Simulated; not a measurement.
**C₃H₅FGe: a spread of methods and bases**

Aim: run C₃H₅FGe under a spread of inputs, and see what each costs and gives.

Method: the settings change from run to run; program: unnamed code, Gaussian basis.

**1. The molecule**

The structure was relaxed beforehand with PBE0-D4 in a triple-zeta def2 set.

SMILES `FC1=[CH][GeH2][CH2]1`, 10 atoms, charge 0, spin multiplicity 1.

Atoms are counted from 1 here; the program's logs count them from 0.

Bond lengths: F1–C2 1.336 Å, C2–C3 1.335 Å, C2–C5 1.496 Å, C3–Ge4 1.938 Å, C3–H6 1.080 Å, Ge4–C5 1.993 Å, Ge4–H7 1.537 Å, Ge4–H8 1.537 Å, C5–H9 1.091 Å, C5–H10 1.091 Å. Angles: F1–C2–C3 126.6°, F1–C2–C5 120.3°, C3–C2–C5 113.1°, C2–C3–Ge4 89.7°, C2–C3–H6 128.2°, Ge4–C3–H6 142.1°, C3–Ge4–C5 73.9°, C3–Ge4–H7 117.6°, C3–Ge4–H8 117.6°, C5–Ge4–H7 116.4°, C5–Ge4–H8 116.4°, H7–Ge4–H8 110.8°, C2–C5–Ge4 83.3°, C2–C5–H9 114.2°, C2–C5–H10 114.2°, Ge4–C5–H9 116.8°, Ge4–C5–H10 116.8°, H9–C5–H10 109.6°.

**2. r2SCAN0/def2-mTZVPP**

This run has density fitting with cc-pVTZ-jkfit, finite nuclei, D3(BJ) dispersion.

in.yaml reads:

```yaml
crystal:
  periodic: [false, false, false]
  atoms:
    - {symbol: F, position_ang: [0.571704, 0.610177, 2.267821]}
    - {symbol: C, position_ang: [0.177190, 0.192421, 1.061957]}
    - {symbol: C, position_ang: [-0.767206, -0.715395, 0.804317]}
    - {symbol: Ge, position_ang: [-0.455200, -0.484797, -1.094739]}
    - {symbol: C, position_ang: [0.808600, 0.750953, -0.173583]}
    - {symbol: H, position_ang: [-1.373015, -1.267381, 1.508435]}
    - {symbol: H, position_ang: [-1.569277, 0.172470, -1.924169]}
    - {symbol: H, position_ang: [0.174661, -1.658993, -1.860033]}
    - {symbol: H, position_ang: [0.642937, 1.820129, -0.315961]}
    - {symbol: H, position_ang: [1.872605, 0.529117, -0.271144]}
basis:
  gaussian: {orbitals: def2-mTZVPP, fitting: {mean_field: cc-pVTZ-jkfit}, nuclear_model: gaussian}
hamiltonian: {xc: {name: r2SCAN0}, dispersion: d3bj}
output: {forces: true}
```

Started as:

```bash
> dft run in.yaml --threads 4 --pin off --events-out ev --progress --plain --max-ram 10444MiB
```

What it wrote, cut to the lines that bear on the results:

```text
Warning: the engine holds no damping parameters fitted to this dispersion correction and functional, so the run takes those fitted to r2scan0 beside the three-body term, which d3bj leaves out (hamiltonian.dispersion, under Limitations)
Functional definition: r2SCAN0
  name "r2SCAN0"
  cite "Bursch, Neugebauer, Ehlert & Grimme, J. Chem. Phys. 156, 134105 (2022) doi:10.1063/5.0086040"
  cite "Furness, Kaplan, Ning, Perdew & Sun, J. Phys. Chem. Lett. 11, 8208 (2020) doi:10.1021/acs.jpclett.0c02405"
  cite "Furness, Kaplan, Ning, Perdew & Sun, J. Phys. Chem. Lett. 11, 9248 (2020) doi:10.1021/acs.jpclett.0c03077"
  parent r2scan
[...]
673 factors; integrals over basis functions are off by at most 2.3e-1 eV
[...]
mean field -62423.50869098 eV, -2294.0216322197 hartree, gradient 1.6e-5 eV, S^2 0.000000; 0 other end points of the search recorded, 0 dependent functions left out
[...]
reference -62423.50869841 eV, -2294.0216324927 hartree; 32, 32 occupied and 110, 110 virtual orbitals, 673 factors
Total energy: -62423.57429669 eV, -2294.0240431848 hartree
Atom 0 at     0.571704     0.610177     2.267821 Å, force    -0.004811    -0.007085    -0.048295 eV/Å
Atom 1 at     0.177190     0.192421     1.061957 Å, force    -0.169913    -0.160579    -0.083313 eV/Å
Atom 2 at    -0.767206    -0.715395     0.804317 Å, force     0.098452     0.096138     0.101331 eV/Å
Atom 3 at    -0.455200    -0.484797    -1.094739 Å, force    -0.045048    -0.045735    -0.107742 eV/Å
Atom 4 at     0.808600     0.750953    -0.173583 Å, force     0.063682     0.056908    -0.036210 eV/Å
Atom 5 at    -1.373015    -1.267381     1.508435 Å, force     0.085298     0.077689    -0.084596 eV/Å
Atom 6 at    -1.569277     0.172470    -1.924169 Å, force     0.140012    -0.077079     0.102265 eV/Å
Atom 7 at     0.174661    -1.658993    -1.860033 Å, force    -0.073487     0.147407     0.094557 eV/Å
Atom 8 at     0.642937     1.820129    -0.315961 Å, force     0.020368    -0.115124     0.033562 eV/Å
Atom 9 at     1.872605     0.529117    -0.271144 Å, force    -0.114553     0.027461     0.028439 eV/Å
Dipole moment:    -0.022959    -0.032682    -0.311828 e Å
```

Run time: 2.8 s. Hardware: 4 threads of Arm Neoverse V1, shared host; peak memory 0.26 GiB.

Largest force 0.248 eV/Å, dipole 1.51 D.

**3. BHLYP/def2-SVP**

This run has a point charge of -1.00 e beside it, D3(BJ) with three-body dispersion, the search for lower states set to off.

Edit in.yaml of step 2 so:

```diff
@@ -14,4 +14,5 @@
 basis:
-  gaussian: {orbitals: def2-mTZVPP, fitting: {mean_field: cc-pVTZ-jkfit}, nuclear_model: gaussian}
-hamiltonian: {xc: {name: r2SCAN0}, dispersion: d3bj}
+  gaussian: {orbitals: def2-SVP, point_charges: [{charge: -1.00, position_ang: [4.782, -0.034, 0.129]}]}
+hamiltonian: {xc: {name: BHLYP}, dispersion: d3bjatm}
+scf: {lower_state_search: off}
 output: {forces: true}
```

Same command.

What it wrote, cut to the lines that bear on the results:

```text
Functional definition: BHLYP
  name "BHLYP"
  cite "Becke, J. Chem. Phys. 98, 1372 (1993) doi:10.1063/1.464304"
  cite "Becke, Phys. Rev. A 38, 3098 (1988) doi:10.1103/PhysRevA.38.3098"
  cite "Lee, Yang & Parr, Phys. Rev. B 37, 785 (1988) doi:10.1103/PhysRevB.37.785"
[...]
1141 factors; integrals over basis functions are off by at most 1.4e-3 eV
[...]
mean field -62411.08362587 eV, -2293.5650194988 hartree, gradient 7.4e-6 eV, S^2 0.000000; 0 other end points of the search recorded, 0 dependent functions left out
[...]
reference -62411.08378494 eV, -2293.5650253446 hartree; 32, 32 occupied and 81, 81 virtual orbitals, 1141 factors
Total energy: -62411.38702919 eV, -2293.5761693653 hartree
Atom 0 at     0.571704     0.610177     2.267821 Å, force    -0.295293    -0.230793    -0.525089 eV/Å
Atom 1 at     0.177190     0.192421     1.061957 Å, force     0.303708     0.293301     0.572101 eV/Å
Atom 2 at    -0.767206    -0.715395     0.804317 Å, force    -0.081649     0.074773    -0.080143 eV/Å
Atom 3 at    -0.455200    -0.484797    -1.094739 Å, force     0.353952     0.038359     0.002051 eV/Å
Atom 4 at     0.808600     0.750953    -0.173583 Å, force    -0.164684    -0.179852    -0.096986 eV/Å
Atom 5 at    -1.373015    -1.267381     1.508435 Å, force     0.028885    -0.040986     0.081541 eV/Å
Atom 6 at    -1.569277     0.172470    -1.924169 Å, force    -0.033462    -0.061413    -0.007353 eV/Å
Atom 7 at     0.174661    -1.658993    -1.860033 Å, force    -0.148348     0.076112     0.014539 eV/Å
Atom 8 at     0.642937     1.820129    -0.315961 Å, force    -0.020209     0.059076     0.042000 eV/Å
Atom 9 at     1.872605     0.529117    -0.271144 Å, force     0.243995    -0.060758     0.058918 eV/Å
Dipole moment:     0.287002     0.013883    -0.263628 e Å
Checks for a lower state left out: stability, starts, cluster_reference, orbital_swaps, neighbouring_geometries, increment
```

It took 1.4 s on 4 threads of Arm Neoverse V1, shared host.

Largest force 0.711 eV/Å, dipole 1.87 D.

**4. RPBE/def2-SVPD**

Set apart from the defaults: high accuracy.

Edit in.yaml of step 3 so:

```diff
@@ -14,5 +14,4 @@
 basis:
-  gaussian: {orbitals: def2-SVP, point_charges: [{charge: -1.00, position_ang: [4.782, -0.034, 0.129]}]}
-hamiltonian: {xc: {name: BHLYP}, dispersion: d3bjatm}
-scf: {lower_state_search: off}
-output: {forces: true}
+  gaussian: {orbitals: def2-SVPD}
+hamiltonian: {xc: {name: RPBE}}
+accuracy: high
```

Same command.

What it wrote:

```text
Functional definition: RPBE
  name "RPBE"
  cite "Hammer, Hansen & Nørskov, Phys. Rev. B 59, 7413 (1999) doi:10.1103/PhysRevB.59.7413"
  cite "Perdew, Burke & Ernzerhof, Phys. Rev. Lett. 77, 3865 (1996) doi:10.1103/PhysRevLett.77.3865"
  parameter kappa = 0.804
  parameter beta = 0.06672455060314922
  exchange = rpbe_x(kappa = kappa, mu = beta*pi^2/3)
  correlation = pbe_c(beta = beta)
3224 factors; integrals over basis functions are off by at most 4.3e-9 eV
mean field evaluation 1: about -62402.1375 eV, gradient 6.6e1 eV
mean field evaluation 2: about -62380.3062 eV, gradient 1.0e2 eV
mean field evaluation 4: about -62412.1947 eV, gradient 9.3e0 eV
mean field evaluation 8: about -62412.3329 eV, gradient 3.2e-1 eV
mean field evaluation 16: about -62412.3332 eV, gradient 1.2e-5 eV
mean field -62412.33318158 eV, -2293.6109398242 hartree, gradient 4.7e-8 eV, S^2 0.000000; 0 other end points of the search recorded, 0 dependent functions left out
reference -62412.33318601 eV, -2293.6109399870 hartree; 32, 32 occupied and 129, 129 virtual orbitals, 3224 factors
Total energy: -62412.33318601 eV, -2293.6109399870 hartree
```

Run time: 6.5 s. Hardware: 4 threads of Arm Neoverse V1, shared host; peak memory 0.68 GiB.

**5. wB97M-V/def2-SVP**

Options: density fitting with def2-universal-jkfit.

Edit in.yaml of step 4 so:

```diff
@@ -14,4 +14,3 @@
 basis:
-  gaussian: {orbitals: def2-SVPD}
-hamiltonian: {xc: {name: RPBE}}
-accuracy: high
+  gaussian: {orbitals: def2-SVP, fitting: {mean_field: def2-universal-jkfit}}
+hamiltonian: {xc: {name: wB97M-V}}
```

The command is unchanged.

What it wrote, cut to the lines that bear on the results:

```text
Functional definition: wB97M-V
  name "wB97M-V"
  cite "Mardirossian & Head-Gordon, J. Chem. Phys. 144, 214110 (2016) doi:10.1063/1.4952647"
  cite "Becke, J. Chem. Phys. 107, 8554 (1997) doi:10.1063/1.475007"
  cite "Vydrov & Van Voorhis, J. Chem. Phys. 133, 244103 (2010) doi:10.1063/1.3521275"
  # Of w^i u^j: cxij and so on, Table III.
[...]
  gx(w, u) = 1 - cx + cx01*u + cx10*w
  gss(w, u) = css00 + css04*u^4 + css10*w + css20*w^2 + css43*w^4*u^3
  gos(w, u) = cos00 + cos10*w + (cos20 + cos21*u)*w^2 + (cos60 + cos61*u)*w^6
[...]
      + integral(e_c_pw_mod_opposite_spin*gos(b97_w_opposite, b97_u_opposite)) + vv10(b, c)
658 factors; integrals over basis functions are off by at most 3.3e-1 eV
658 factors; integrals over basis functions are off by at most 3.2e-7 eV
[...]
mean field -62409.18595236 eV, -2293.4952812838 hartree, gradient 3.2e-5 eV, S^2 0.000000; 0 other end points of the search recorded, 0 dependent functions left out
reference -62409.18599106 eV, -2293.4952827058 hartree; 32, 32 occupied and 81, 81 virtual orbitals, 658 factors
Total energy: -62409.18599106 eV, -2293.4952827058 hartree
```

Run time: 3.9 s. Hardware: 4 threads of Arm Neoverse V1, shared host; peak memory 0.36 GiB.

**6. r2SCAN/def2-TZVPD**

Options: multiplicity 3, D4 dispersion, relativity set to scalar.

Edit in.yaml of step 5 so:

```diff
@@ -14,3 +14,5 @@
 basis:
-  gaussian: {orbitals: def2-SVP, fitting: {mean_field: def2-universal-jkfit}}
-hamiltonian: {xc: {name: wB97M-V}}
+  gaussian: {orbitals: def2-TZVPD}
+magnetization: {spin_polarized: true, initial_magnetization: 2}
+hamiltonian: {xc: {name: r2SCAN}, dispersion: d4, pseudopotentials: {relativity: scalar}}
+output: {forces: true}
```

The command is unchanged.

What it wrote, cut to the lines that bear on the results:

```text
Functional definition: r2SCAN
  name "r2SCAN"
  cite "Furness, Kaplan, Ning, Perdew & Sun, J. Phys. Chem. Lett. 11, 8208 (2020) doi:10.1021/acs.jpclett.0c02405"
  cite "Furness, Kaplan, Ning, Perdew & Sun, J. Phys. Chem. Lett. 11, 9248 (2020) doi:10.1021/acs.jpclett.0c03077"
  parent r2scan
[...]
1347 factors; their error is unknown
[...]
mean field -62891.50070468 eV, -2311.2200215066 hartree, gradient 3.8e-5 eV, S^2 2.014324; 1 other end points of the search recorded, 0 dependent functions left out
[...]
reference -62891.50072756 eV, -2311.2200223474 hartree; 33, 31 occupied and 217, 219 virtual orbitals, 1347 factors
Total energy: -62891.55069269 eV, -2311.2218585321 hartree
Relativity: scalar
Atom 0 at     0.571704     0.610177     2.267821 Å, force    -0.036375     0.002080     1.017112 eV/Å
Atom 1 at     0.177190     0.192421     1.061957 Å, force     6.895753     6.575571     0.459274 eV/Å
Atom 2 at    -0.767206    -0.715395     0.804317 Å, force    -6.519673    -6.256678    -1.507374 eV/Å
Atom 3 at    -0.455200    -0.484797    -1.094739 Å, force    -0.089589    -0.093750    -0.266876 eV/Å
Atom 4 at     0.808600     0.750953    -0.173583 Å, force    -0.476541    -0.433579     0.587431 eV/Å
Atom 5 at    -1.373015    -1.267381     1.508435 Å, force    -0.052702    -0.054975    -0.145012 eV/Å
Atom 6 at    -1.569277     0.172470    -1.924169 Å, force     0.105631    -0.111506     0.109095 eV/Å
Atom 7 at     0.174661    -1.658993    -1.860033 Å, force    -0.109496     0.114954     0.101257 eV/Å
Atom 8 at     0.642937     1.820129    -0.315961 Å, force     0.046101     0.229077    -0.181135 eV/Å
Atom 9 at     1.872605     0.529117    -0.271144 Å, force     0.236892     0.028805    -0.173772 eV/Å
Dipole moment:    -0.042177    -0.050671    -0.300020 e Å
```

Run time: 15 s. Hardware: 4 threads of Arm Neoverse V1, shared host; peak memory 0.5 GiB.

Largest force 9.539 eV/Å, dipole 1.48 D, ⟨S²⟩ 2.014.

(Part 1 of 2 ends here.)
